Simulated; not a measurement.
# ScAlN2: a test of stability by relaxation, part 2 of 2

Aim: for ScAlN2, disturb the structure and relax it again.

DFT PBE, scalar-relativistic, plane waves, PAW. Earlier steps stand in the parts before.

### Step 5. Relaxing from there

Input file input.yaml:

```yaml
crystal:
  lattice:
    - [-2.1967422769, 2.1967422769, 4.1966492994]
    - [2.1967422769, -2.1967422769, 4.1966492994]
    - [2.1967422769, 2.1967422769, -4.1966492994]
  atoms:
    - { symbol: Sc, position: [0.7459260533, 0.2234543899, 0.5071495519] }
    - { symbol: Sc, position: [0.0160179043, 0.0198834115, 0.0085100653] }
    - { symbol: Al, position: [0.2796919603, 0.7468314106, 0.4651752004] }
    - { symbol: Al, position: [0.4205496349, 0.4223235467, -0.1154567862] }
    - { symbol: "N", position: [0.4002461334, 1.0350035352, 0.5052085643] }
    - { symbol: "N", position: [0.2872807183, 0.237193353, -0.0304245489] }
    - { symbol: "N", position: [0.0510589069, 0.5558536169, 0.5610769738] }
    - { symbol: "N", position: [0.7992286886, 0.759456736, 0.0987609794] }
basis:
  ecutwfc: 420
kpoints:
  mp_grid: { grid: [8, 8, 8] }
hamiltonian:
  xc: pbe
scf:
  occupations: { method: gaussian, width: 0.05 }
output:
  forces: true
  stress: true
  eigenvalues: true
relax:
  adjacent_minimum: "off"
  f_tol: 0.01
  max_steps: 80
  cell: { stress_tol: 0.1 }
```

Started as:

```console
> dft run input.yaml --threads 2 --pin off --max-ram 5120MiB --backend cpu --events-out ev --progress --plain --runs-dir out
```

The log of the run:

```text
Warning: RAYON_NUM_THREADS=2 ignored (pool sized by the plan → 2); use --threads N
Engine: dft, aarch64-unknown-linux-gnu
Pseudopotentials: kind: paw
Pseudopotential: Sc, paw, valence charge 11, recommended cutoff 420 eV (normal), Sc.paw
Pseudopotential: Al, paw, valence charge 3, recommended cutoff 420 eV (normal), Al.paw
Pseudopotential: N, paw, valence charge 5, recommended cutoff 420 eV (normal), N.paw
Functional definition: PBE
  parameter kappa = 0.804
  parameter beta = 0.06672455060314922
  exchange = pbe_x(kappa = kappa, mu = beta*pi^2/3)
  correlation = pbe_c(beta = beta)
Crystal: 8 atoms, lattice volume = 81.007 Å³
Basis set: ecut = 420 eV, 1599 PW (Γ), exchange–correlation on 72×72×72 points (8 copies of the dense FFT grid, shifted against one another)
Bands: 32, of which v1, the nominal top of the filled ones, is band 24 counted from 1 (23 counted from 0)
Symmetry: 1 space group operations
Space group: P1 (ITA 1), of the structure as read, at distance tolerance 4.3e-5 Å
k-points: 260 of 512 (time reversal used)
Non-local potential: Sc, projectors of the file, l = 0: 3, l = 1: 2, l = 2: 3, l = 3: 1
Non-local potential: Al, projectors of the file, l = 0: 2, l = 1: 2, l = 2: 1
Non-local potential: N, projectors of the file, l = 0: 2, l = 1: 2, l = 2: 1
PAW form: soft (Blöchl's): semilocal exchange-correlation on the pseudo side does not see the compensation charge
PAW one-centre angular grid: Sc, 590 points (default); XC on 64 Gauss nodes
PAW one-centre angular grid: Al, 110 points (default); XC on 64 Gauss nodes
PAW one-centre angular grid: N, 110 points (default); XC on 64 Gauss nodes
Initial density: superposition of atomic densities (neutral atoms: chi_scale 0, normalization atom), corrected by the library's trained network
Initial wavefunctions: pseudopotential atomic-orbital guess
Functional: x = pbe(κ = 0.804, μ = 0.2195149727645171), c = pbe(β = 0.06672455060314922)
SCF iter   1: F=—  HF=-6889.218922 eV  |F-HF|=—  |Δ(HF+E_count)|=         —  Δρ=6.98e-3  dr2=5.67e-2  ethr=1.77e-3  ⟨swp⟩=6.1  Hψ=37813  notcnv=0  defer=24
preconditioner: auto → none  [insulator: Δε(μ)=1.096 eV  Ē_g=15.460 eV  σ=0.050 eV  W_gap=1.00  n_scr=14 (ndim 8)  ℏωp=27.4 eV  f_vac=0.000  D(μ)=0.00/eV (n_scr^D=0)  ε∞_Penn≈4.1]
SCF iter   2: F=—  HF=-6889.207705 eV  |F-HF|=—  |Δ(HF+E_count)|=   1.12e-2  Δρ=2.16e-3  dr2=3.06e-3  ethr=1.18e-4  ⟨swp⟩=2.3  Hψ=13271  notcnv=0  defer=613
SCF iter   3: F=—  HF=-6889.207576 eV  |F-HF|=—  |Δ(HF+E_count)|=   1.29e-4  Δρ=6.64e-4  dr2=1.72e-4  ethr=6.38e-6  ⟨swp⟩=2.3  Hψ=11627  notcnv=0  defer=613
SCF iter   4: F=—  HF=-6889.207653 eV  |F-HF|=—  |Δ(HF+E_count)|=   7.66e-5  Δρ=1.85e-4  dr2=1.21e-5  ethr=3.59e-7  ⟨swp⟩=2.0  Hψ=10802  notcnv=0  defer=613
SCF iter   5: F=—  HF=-6889.207637 eV  |F-HF|=—  |Δ(HF+E_count)|=   1.58e-5  Δρ=4.08e-5  dr2=1.10e-6  ethr=2.53e-8  ⟨swp⟩=2.1  Hψ=12508  notcnv=0  defer=613
SCF iter   6: F=-6889.207637 eV  HF=-6889.207637 eV  |F-HF|=5.37e-9  |Δ(HF+E_count)|=   1.80e-7  Δρ=1.04e-5  dr2=5.58e-8  ethr=2.08e-10  ⟨swp⟩=7.3  Hψ=35885  notcnv=0
SCF 1 converged in 6 iterations: F = -6889.207637 eV  dr2 = 5.58e-8
relax step   1: F+E_penalty+E_count = -6889.20763704 eV  Δ(F+E_penalty+E_count) = +0.000e0 eV  max|allowed force component| = 7.907e0 eV/Å  Δτ_max = 0.0000 Å  P = +25.602 GPa  Ω = 81.007 Å³  (6 SCF iters, dr2 threshold 1.00e-7 eV, accepted)
Crystal: 8 atoms, lattice volume = 83.138 Å³
Basis set: ecut = 420 eV, 1639 PW (Γ), exchange–correlation on 72×72×72 points (8 copies of the dense FFT grid, shifted against one another)
Initial density: handed on by an earlier stage of this run
Initial wavefunctions: those handed on with the density
iter 1 solved again at ethr=1.30e-3 eV; its pass at ethr=3.10e-3 eV (dr2=6.24e-1 eV) is discarded
SCF iter   1: F=—  HF=-6892.561853 eV  |F-HF|=—  |Δ(HF+E_count)|=         —  Δρ=2.68e-2  dr2=6.24e-1  ethr=1.30e-3  ⟨swp⟩=1.4  Hψ=52445  notcnv=0
preconditioner: auto → none  [insulator: Δε(μ)=1.191 eV  Ē_g=9.635 eV  σ=0.050 eV  W_gap=1.00  n_scr=16 (ndim 8)  ℏωp=23.0 eV  f_vac=0.000  D(μ)=0.00/eV (n_scr^D=0)  ε∞_Penn≈6.7]
SCF iter   2: F=—  HF=-6892.390012 eV  |F-HF|=—  |Δ(HF+E_count)|=   1.72e-1  Δρ=8.83e-3  dr2=2.67e-2  ethr=1.30e-3  ⟨swp⟩=2.1  Hψ=13656  notcnv=0  defer=2
SCF iter   3: F=—  HF=-6892.389764 eV  |F-HF|=—  |Δ(HF+E_count)|=   2.48e-4  Δρ=3.57e-3  dr2=3.85e-3  ethr=5.56e-5  ⟨swp⟩=2.9  Hψ=15362  notcnv=0  defer=154
SCF iter   4: F=—  HF=-6892.390631 eV  |F-HF|=—  |Δ(HF+E_count)|=   8.66e-4  Δρ=7.27e-4  dr2=3.41e-4  ethr=8.03e-6  ⟨swp⟩=2.3  Hψ=12386  notcnv=0  defer=154
SCF iter   5: F=—  HF=-6892.390554 eV  |F-HF|=—  |Δ(HF+E_count)|=   7.68e-5  Δρ=1.56e-4  dr2=1.25e-5  ethr=7.11e-7  ⟨swp⟩=2.0  Hψ=12764  notcnv=0  defer=154
SCF iter   6: F=-6892.390555 eV  HF=-6892.390555 eV  |F-HF|=8.46e-8  |Δ(HF+E_count)|=   1.09e-6  Δρ=4.27e-5  dr2=7.54e-7  ethr=1.67e-9  ⟨swp⟩=5.0  Hψ=37093  notcnv=0
SCF 2 converged in 6 iterations: F = -6892.390555 eV  dr2 = 7.54e-7
relax step   2: F+E_penalty+E_count = -6892.39055495 eV  Δ(F+E_penalty+E_count) = -3.183e0 eV  max|allowed force component| = 4.034e0 eV/Å  Δτ_max = 0.1949 Å  P = +9.184 GPa  Ω = 83.138 Å³  energy of the carried Pulay correction = -6.001e-3 eV  (6 SCF iters, dr2 threshold 8.00e-7 eV, accepted)
Crystal: 8 atoms, lattice volume = 75.099 Å³
Basis set: ecut = 420 eV, 1471 PW (Γ), exchange–correlation on 72×72×72 points (8 copies of the dense FFT grid, shifted against one another)
iter 1 solved again at ethr=1.14e-3 eV; its pass at ethr=3.10e-3 eV (dr2=5.47e-1 eV) is discarded
SCF iter   1: F=—  HF=-6893.480676 eV  |F-HF|=—  |Δ(HF+E_count)|=         —  Δρ=2.39e-2  dr2=5.51e-1  ethr=1.14e-3  ⟨swp⟩=1.5  Hψ=49036  notcnv=0
preconditioner: auto → none  [insulator: Δε(μ)=0.910 eV  Ē_g=16.070 eV  σ=0.050 eV  W_gap=1.00  n_scr=14 (ndim 8)  ℏωp=28.4 eV  f_vac=0.000  D(μ)=0.00/eV (n_scr^D=0)  ε∞_Penn≈4.1]
SCF iter   2: F=—  HF=-6893.290467 eV  |F-HF|=—  |Δ(HF+E_count)|=   1.90e-1  Δρ=6.94e-3  dr2=1.62e-2  ethr=1.14e-3  ⟨swp⟩=2.6  Hψ=14586  notcnv=0  defer=2
SCF iter   3: F=—  HF=-6893.288887 eV  |F-HF|=—  |Δ(HF+E_count)|=   1.58e-3  Δρ=2.88e-3  dr2=2.39e-3  ethr=3.38e-5  ⟨swp⟩=2.2  Hψ=15627  notcnv=0  defer=38
SCF iter   4: F=—  HF=-6893.289457 eV  |F-HF|=—  |Δ(HF+E_count)|=   5.71e-4  Δρ=5.88e-4  dr2=1.51e-4  ethr=4.98e-6  ⟨swp⟩=2.3  Hψ=12634  notcnv=0  defer=38
SCF iter   5: F=—  HF=-6893.289487 eV  |F-HF|=—  |Δ(HF+E_count)|=   3.00e-5  Δρ=1.28e-4  dr2=1.09e-5  ethr=3.15e-7  ⟨swp⟩=2.0  Hψ=13747  notcnv=0  defer=38
SCF iter   6: F=-6893.289486 eV  HF=-6893.289486 eV  |F-HF|=9.72e-8  |Δ(HF+E_count)|=   1.04e-6  Δρ=3.31e-5  dr2=5.00e-7  ethr=1.67e-9  ⟨swp⟩=7.1  Hψ=37978  notcnv=0
SCF 3 converged in 6 iterations: F = -6893.289486 eV  dr2 = 5.00e-7
relax step   3: F+E_penalty+E_count = -6893.28948603 eV  Δ(F+E_penalty+E_count) = -8.989e-1 eV  max|allowed force component| = 1.995e0 eV/Å  Δτ_max = 0.1648 Å  P = +24.135 GPa  Ω = 75.099 Å³  energy of the carried Pulay correction = +1.750e-2 eV  (6 SCF iters, dr2 threshold 8.00e-7 eV, accepted)
Crystal: 8 atoms, lattice volume = 82.181 Å³
Basis set: ecut = 420 eV, 1623 PW (Γ), exchange–correlation on 72×72×72 points (8 copies of the dense FFT grid, shifted against one another)
iter 1 solved again at ethr=7.61e-4 eV; its pass at ethr=3.10e-3 eV (dr2=3.65e-1 eV) is discarded
SCF iter   1: F=—  HF=-6894.010459 eV  |F-HF|=—  |Δ(HF+E_count)|=         —  Δρ=2.00e-2  dr2=3.67e-1  ethr=7.61e-4  ⟨swp⟩=1.5  Hψ=50279  notcnv=0
preconditioner: auto → none  [insulator: Δε(μ)=0.879 eV  Ē_g=9.735 eV  σ=0.050 eV  W_gap=1.00  n_scr=16 (ndim 8)  ℏωp=23.2 eV  f_vac=0.000  D(μ)=0.00/eV (n_scr^D=0)  ε∞_Penn≈6.7]
SCF iter   2: F=—  HF=-6893.907326 eV  |F-HF|=—  |Δ(HF+E_count)|=   1.03e-1  Δρ=4.15e-3  dr2=7.52e-3  ethr=7.61e-4  ⟨swp⟩=2.1  Hψ=14549  notcnv=0  defer=1
SCF iter   3: F=—  HF=-6893.905833 eV  |F-HF|=—  |Δ(HF+E_count)|=   1.49e-3  Δρ=1.72e-3  dr2=1.20e-3  ethr=1.57e-5  ⟨swp⟩=2.5  Hψ=13727  notcnv=0  defer=1
SCF iter   4: F=—  HF=-6893.905781 eV  |F-HF|=—  |Δ(HF+E_count)|=   5.20e-5  Δρ=2.68e-4  dr2=4.69e-5  ethr=2.51e-6  ⟨swp⟩=2.0  Hψ=12501  notcnv=0  defer=1
SCF iter   5: F=—  HF=-6893.905759 eV  |F-HF|=—  |Δ(HF+E_count)|=   2.15e-5  Δρ=6.12e-5  dr2=3.14e-6  ethr=9.77e-8  ⟨swp⟩=2.0  Hψ=13911  notcnv=0  defer=1
SCF iter   6: F=-6893.905759 eV  HF=-6893.905759 eV  |F-HF|=9.04e-9  |Δ(HF+E_count)|=   3.66e-7  Δρ=1.88e-5  dr2=1.58e-7  ethr=1.67e-9  ⟨swp⟩=6.4  Hψ=35290  notcnv=0
SCF 4 converged in 6 iterations: F = -6893.905759 eV  dr2 = 1.58e-7
relax step   4: F+E_penalty+E_count = -6893.90575885 eV  Δ(F+E_penalty+E_count) = -6.163e-1 eV  max|allowed force component| = 7.878e-1 eV/Å  Δτ_max = 0.0753 Å  P = +0.437 GPa  Ω = 82.181 Å³  energy of the carried Pulay correction = -3.328e-3 eV  (6 SCF iters, dr2 threshold 8.00e-7 eV, accepted)
Crystal: 8 atoms, lattice volume = 81.047 Å³
Basis set: ecut = 420 eV, 1597 PW (Γ), exchange–correlation on 72×72×72 points (8 copies of the dense FFT grid, shifted against one another)
iter 1 solved again at ethr=4.28e-4 eV; its pass at ethr=3.10e-3 eV (dr2=2.05e-1 eV) is discarded
SCF iter   1: F=—  HF=-6894.127918 eV  |F-HF|=—  |Δ(HF+E_count)|=         —  Δρ=1.34e-2  dr2=2.06e-1  ethr=4.28e-4  ⟨swp⟩=1.7  Hψ=51677  notcnv=0
preconditioner: auto → none  [insulator: Δε(μ)=0.930 eV  Ē_g=15.726 eV  σ=0.050 eV  W_gap=1.00  n_scr=14 (ndim 8)  ℏωp=27.4 eV  f_vac=0.000  D(μ)=0.00/eV (n_scr^D=0)  ε∞_Penn≈4.0]
SCF iter   2: F=—  HF=-6894.059689 eV  |F-HF|=—  |Δ(HF+E_count)|=   6.82e-2  Δρ=4.84e-3  dr2=1.23e-2  ethr=4.28e-4  ⟨swp⟩=2.7  Hψ=13921  notcnv=0  defer=1
SCF iter   3: F=—  HF=-6894.058212 eV  |F-HF|=—  |Δ(HF+E_count)|=   1.48e-3  Δρ=1.89e-3  dr2=1.47e-3  ethr=2.57e-5  ⟨swp⟩=2.1  Hψ=11553  notcnv=0  defer=4
SCF iter   4: F=—  HF=-6894.058287 eV  |F-HF|=—  |Δ(HF+E_count)|=   7.46e-5  Δρ=5.16e-4  dr2=1.23e-4  ethr=3.05e-6  ⟨swp⟩=2.0  Hψ=11395  notcnv=0  defer=4
SCF iter   5: F=—  HF=-6894.058231 eV  |F-HF|=—  |Δ(HF+E_count)|=   5.55e-5  Δρ=9.02e-5  dr2=6.24e-6  ethr=2.56e-7  ⟨swp⟩=2.0  Hψ=11529  notcnv=0  defer=4
SCF iter   6: F=-6894.058231 eV  HF=-6894.058231 eV  |F-HF|=6.28e-8  |Δ(HF+E_count)|=   3.49e-7  Δρ=2.79e-5  dr2=3.09e-7  ethr=1.67e-9  ⟨swp⟩=7.0  Hψ=36228  notcnv=0
SCF 5 converged in 6 iterations: F = -6894.058231 eV  dr2 = 3.09e-7
relax step   5: F+E_penalty+E_count = -6894.05823085 eV  Δ(F+E_penalty+E_count) = -1.525e-1 eV  max|allowed force component| = 4.214e-2 eV/Å  Δτ_max = 0.1672 Å  P = +0.088 GPa  Ω = 81.047 Å³  energy of the carried Pulay correction = -1.161e-4 eV  (6 SCF iters, dr2 threshold 8.00e-7 eV, accepted)
Crystal: 8 atoms, lattice volume = 81.002 Å³
iter 1 solved again at ethr=1.54e-5 eV; its pass at ethr=3.10e-3 eV (dr2=7.39e-3 eV) is discarded
SCF iter   1: F=—  HF=-6894.063199 eV  |F-HF|=—  |Δ(HF+E_count)|=         —  Δρ=2.67e-3  dr2=7.59e-3  ethr=1.54e-5  ⟨swp⟩=2.2  Hψ=42587  notcnv=0
preconditioner: auto → none  [insulator: Δε(μ)=0.982 eV  Ē_g=15.760 eV  σ=0.050 eV  W_gap=1.00  n_scr=14 (ndim 8)  ℏωp=27.4 eV  f_vac=0.000  D(μ)=0.00/eV (n_scr^D=0)  ε∞_Penn≈4.0]
SCF iter   2: F=—  HF=-6894.060628 eV  |F-HF|=—  |Δ(HF+E_count)|=   2.57e-3  Δρ=1.03e-3  dr2=5.68e-4  ethr=1.54e-5  ⟨swp⟩=2.0  Hψ=11499  notcnv=0
SCF iter   3: F=—  HF=-6894.060486 eV  |F-HF|=—  |Δ(HF+E_count)|=   1.43e-4  Δρ=3.57e-4  dr2=4.72e-5  ethr=1.18e-6  ⟨swp⟩=2.3  Hψ=13553  notcnv=0
SCF iter   4: F=—  HF=-6894.060491 eV  |F-HF|=—  |Δ(HF+E_count)|=   5.25e-6  Δρ=8.03e-5  dr2=3.19e-6  ethr=9.83e-8  ⟨swp⟩=2.9  Hψ=14575  notcnv=0
iter 5 did not close the SCF: its close was put off for the readings that it lacked (scf_convergence_deferred on its scf_iter line)
SCF iter   5: F=-6894.060491 eV  HF=-6894.060491 eV  |F-HF|=1.71e-8  |Δ(HF+E_count)|=   2.19e-7  Δρ=1.07e-5  dr2=4.01e-8  ethr=6.64e-9  ⟨swp⟩=2.0  Hψ=12897  notcnv=0
SCF iter   6: F=-6894.060491 eV  HF=-6894.060491 eV  |F-HF|=2.79e-9  |Δ(HF+E_count)|=   2.44e-8  Δρ=2.40e-6  dr2=4.94e-9  ethr=8.34e-11  ⟨swp⟩=2.3  Hψ=25565  notcnv=0
SCF 6 converged in 6 iterations: F = -6894.060491 eV  dr2 = 4.94e-9
relax step   6: F+E_penalty+E_count = -6894.06049113 eV  Δ(F+E_penalty+E_count) = -2.260e-3 eV  max|allowed force component| = 3.032e-3 eV/Å  Δτ_max = 0.0247 Å  P = +0.010 GPa  Ω = 81.002 Å³  energy of the carried Pulay correction = +1.323e-5 eV  (6 SCF iters, dr2 threshold 8.00e-7 eV, accepted)
Initial wavefunctions: pseudopotential atomic-orbital guess (no wavefunctions were taken with the density)
iter 1 solved again at ethr=6.53e-9 eV; its pass at ethr=3.10e-3 eV (dr2=3.13e-6 eV) is discarded
SCF iter   1: F=—  HF=-6894.060568 eV  |F-HF|=—  |Δ(HF+E_count)|=         —  Δρ=4.73e-6  dr2=1.42e-8  ethr=6.53e-9  ⟨swp⟩=3.3  Hψ=59737  notcnv=0
preconditioner: auto → none  [insulator: Δε(μ)=0.978 eV  Ē_g=15.760 eV  σ=0.050 eV  W_gap=1.00  n_scr=14 (ndim 8)  ℏωp=27.4 eV  f_vac=0.000  D(μ)=0.00/eV (n_scr^D=0)  ε∞_Penn≈4.0]
SCF iter   2: F=—  HF=-6894.060480 eV  |F-HF|=—  |Δ(HF+E_count)|=   8.75e-5  Δρ=2.58e-6  dr2=4.92e-9  ethr=2.96e-11  ⟨swp⟩=2.9  Hψ=15702  notcnv=0
SCF iter   3: F=—  HF=-6894.060480 eV  |F-HF|=—  |Δ(HF+E_count)|=  4.24e-10  Δρ=1.61e-6  dr2=1.29e-9  ethr=1.03e-11  ⟨swp⟩=2.4  Hψ=11513  notcnv=0
iter 4 did not close the SCF: its close was put off for the readings that it lacked (scf_convergence_deferred on its scf_iter line)
SCF iter   4: F=-6894.060480 eV  HF=-6894.060480 eV  |F-HF|=7.28e-11  |Δ(HF+E_count)|=  6.06e-10  Δρ=3.26e-7  dr2=1.12e-10  ethr=2.68e-12  ⟨swp⟩=2.0  Hψ=11458  notcnv=0
iter 5 did not close the SCF: its close was put off for the readings that it lacked (scf_convergence_deferred on its scf_iter line)
SCF iter   5: F=-6894.060480 eV  HF=-6894.060480 eV  |F-HF|=9.09e-13  |Δ(HF+E_count)|=  2.09e-11  Δρ=1.15e-7  dr2=6.96e-12  ethr=1.00e-12  ⟨swp⟩=2.0  Hψ=11624  notcnv=0
SCF iter   6: F=-6894.060480 eV  HF=-6894.060480 eV  |F-HF|=1.82e-12  |Δ(HF+E_count)|=  4.55e-12  Δρ=8.97e-8  dr2=5.94e-12  ethr=1.00e-12  ⟨swp⟩=2.0  Hψ=20586  notcnv=0
SCF 7 converged in 6 iterations: F = -6894.060480 eV  dr2 = 5.94e-12
relax step   7: F+E_penalty+E_count = -6894.06048037 eV  Δ(F+E_penalty+E_count) = +1.076e-5 eV  max|allowed force component| = 3.071e-3 eV/Å  Δτ_max = 0.0000 Å  P = +0.023 GPa  Ω = 81.002 Å³  stress off target by 8.25e-2 GPa  SCF on the basis re-selected at this cell (its energy is not comparable with the rows above)  (6 SCF iters)
basis re-selected at this cell: Δ(F+E_penalty+E_count) = +1.076e-5 eV, ΔP = +0.013 GPa vs the last step (what re-selecting the basis moved, of the pressure what is left beyond the Pulay correction that the steps carried, after the strain that the cell walked since its last selection, with what the two solves' SCF thresholds leave and, on support functions, any second-order correction that the steps lacked; it is no measure of the basis error at this ecutwfc). This SCF's stress stands 8.25e-2 GPa from its target on what of the cell is left free (relax.cell.stress_tol is 1.00e-1 GPa) and its largest allowed force component is 3.07e-3 eV/Å (relax.f_tol is 1.00e-2 eV/Å): within both
SCF converged after 6 iterations
Free energy (F): -6894.060480 eV
Harris-Foulkes:  -6894.060480 eV  (|F-HF|=1.82e-12)
Internal energy: -6894.060480 eV  (E = F + TS)
E sigma→0 (E₀):  -6894.060480 eV
Fermi energy:    12.207029 eV
--- Per-component energies (eV) ---
  E_band       = -133.834750
  E_kinetic    = 1109.954851
  E_local      = -2216.065464  (includes V_loc(G=0)·N_el)
  E_nonlocal   = 357.810447
  E_hartree    = 780.867756
  E_xc         = -538.587931
  E_vxc        = -635.587608  (∫ρ·V_xc dr)
  E_paw        = -3351.897696  (= ΣΔE_a)
  E_vpaw       = -311.682953  (= ΣTr[D̂ρ^β])
  E_aug_tail   = 0.000393  (compensation charges beyond the density's cutoff)
  E_ewald      = -3036.142836
  E_smearing   = -0.000000  (= −TS)
  E_closure    = 0.000000  (closes the sum)
  Σ components = -6894.060480   (vs F -6894.060480, Δ=0.00e0)
--- Forces (eV/Å), atoms counted from 1 ---
  atom   1  Sc    -0.00000438     0.00065986     0.00012621
  atom   2  Sc     0.00041653     0.00008611     0.00030519
  atom   3  Al     0.00174727     0.00085992     0.00077808
  atom   4  Al     0.00132370     0.00289187    -0.00064275
  atom   5  N     -0.00140598     0.00009615     0.00217370
  atom   6  N     -0.00167805    -0.00044169    -0.00234726
  atom   7  N     -0.00012229    -0.00295380    -0.00307092
  atom   8  N     -0.00027677    -0.00119840     0.00267776
  max |Σ_I F_I| component: 2.68e-8 eV/Å
--- Stress (GPa, compression-positive) ---
       -0.003898      -0.050269      -0.008294
       -0.050269      -0.008765       0.003631
       -0.008294       0.003631       0.080592
  P = ⅓ Tr σ = 0.0226 GPa (0.226 kbar)
--- Band table (eV; the first three rows and the last of 260) ---
  k-point 0: bands = ["-36.4322", "-36.3247", "-15.3379", "-15.1846", "-15.1844", "-15.0256", "-15.0252", "-14.9668", "-3.8157", "-1.3920", "-1.2775", "-1.1720", "6.9968", "7.1306", "7.1321", "7.6940", "7.7266", "7.7274", "8.5091", "10.5186", "10.5217", "11.2779", "11.7161", "11.7182", "12.7895", "14.5910", "14.5926", "15.5212", "15.5742", "15.8897", "16.4749", "16.5426"]
  k-point 1: bands = ["-36.4279", "-36.3286", "-15.3465", "-15.2164", "-15.1837", "-15.0400", "-15.0143", "-14.9480", "-3.6290", "-1.3827", "-1.2276", "-1.1876", "6.1648", "6.9684", "7.0898", "7.4410", "7.9414", "8.4984", "9.0507", "9.8808", "10.2672", "10.9291", "11.0186", "11.3863", "13.4952", "14.6276", "14.7130", "15.6239", "16.0077", "16.2032", "16.3811", "16.7034"]
  k-point 2: bands = ["-36.4158", "-36.3399", "-15.3654", "-15.2800", "-15.1801", "-15.0763", "-14.9854", "-14.9199", "-3.1150", "-1.3563", "-1.2211", "-1.1557", "5.1803", "5.9945", "7.3776", "8.2824", "8.4417", "8.6749", "9.1576", "9.2659", "9.7286", "9.8319", "10.3372", "10.8324", "14.6584", "15.0052", "15.0613", "15.8857", "16.5196", "16.5470", "17.0096", "17.2488"]
  k-point 259: bands = ["-36.3786", "-36.3786", "-15.2415", "-15.2414", "-15.1613", "-15.1613", "-14.9678", "-14.9678", "-2.6450", "-2.6448", "-1.3354", "-1.3352", "6.3963", "6.3964", "7.6706", "7.6706", "9.6169", "9.6171", "9.7237", "9.7239", "10.7824", "10.7825", "10.8697", "10.8699", "12.6967", "12.6967", "14.0240", "14.0241", "15.8389", "15.8392", "16.8261", "16.8261"]
--- Relaxed structure (6 steps of the walk, 6 accepted, 1 SCFs on fresh bases) ---
  F+E_penalty+E_count = -6894.06048037 eV   max|allowed force component| = 3.071e-3 eV/Å   (the final SCF, on the basis selected at the relaxed cell)
  cell:  # Å, volume = 81.0021 Å³
    - [-2.1963540826560597, 2.196544264845273, 4.196123741117131]
    - [2.196566783339821, -2.1964902613687567, 4.196206811404761]
    - [2.1969886629141215, 2.1971248416268185, -4.196095472917552]
  atoms:
    - { symbol: Sc, position: [0.7498620732189785, 0.24989701791189708, 0.49976328935031217] }
    - { symbol: Sc, position: [-0.00014592794328348606, -0.00011357350142146496, -0.00025331862567978483] }
    - { symbol: Al, position: [0.24944235573809834, 0.7494727964500405, 0.49892450423586066] }
    - { symbol: Al, position: [0.49927390080239054, 0.49953315892091377, -0.0012010457009792447] }
    - { symbol: N, position: [0.487934071703992, 0.9883770679685253, 0.5005989615594284] }
    - { symbol: N, position: [0.26223132743884026, 0.2627018596669799, 0.0006411351005981519] }
    - { symbol: N, position: [0.01291064527122949, 0.5122133176245518, 0.5008242193037914] }
    - { symbol: N, position: [0.7384915537697541, 0.7379183547585132, 0.0007022547766684377] }
```

It took 4.6 min on 2 threads of Arm Neoverse V2, shared host; peak memory 0.77 GiB.

Relaxation path:

| step | energy from step 1 (eV/cell) | largest force component (eV/Å) | pressure (GPa) | volume (Å³) |
| --- | --- | --- | --- | --- |
| 1 | 0.0000 | 7.9071 | 25.60 | 81.01 |
| 2 | -3.1829 | 4.0343 | 9.18 | 83.14 |
| 3 | -4.0818 | 1.9950 | 24.14 | 75.10 |
| 4 | -4.6981 | 0.7878 | 0.44 | 82.18 |
| 5 | -4.8506 | 0.0421 | 0.09 | 81.05 |
| 6 | -4.8529 | 0.0030 | 0.01 | 81.00 |
| 7 | -4.8528 | 0.0031 | 0.02 | 81.00 |

Step 1 is the start. Step 7 repeats the geometry before it on a plane-wave basis chosen anew for that cell, so its energy need not be comparable with the rows above.

|  | before | after | change |
| --- | --- | --- | --- |
| a (Å) | 5.221 | 5.221 | 0.0 % |
| b (Å) | 5.221 | 5.221 | 0.0 % |
| c (Å) | 5.221 | 5.221 | 0.0 % |
| volume (Å³/atom) | 10.13 | 10.13 | 0.0 % |
| shortest distance (Å) | 1.637 | 1.996 | +21.9 % |
| space group (0.01 Å) | P1 | I4_1/amd | changed |

### Step 6. What came out

The summary covers parts 1 to 2. Changes of volume or cell count from the first structure of part 1.

```
                                 quantity                                            value
                  cost of the disturbance                                   606.6 meV/atom
end of the relaxation, from the reference                                    +0.0 meV/atom
                        final space group  I4_1/amd (tolerance 0.05 Å; reference I4_1/amd)
                            volume change                                          -0.01 %
```

The relaxation returns to the undisturbed structure, within 1.5 meV/atom: a sign of a true local minimum against this disturbance.
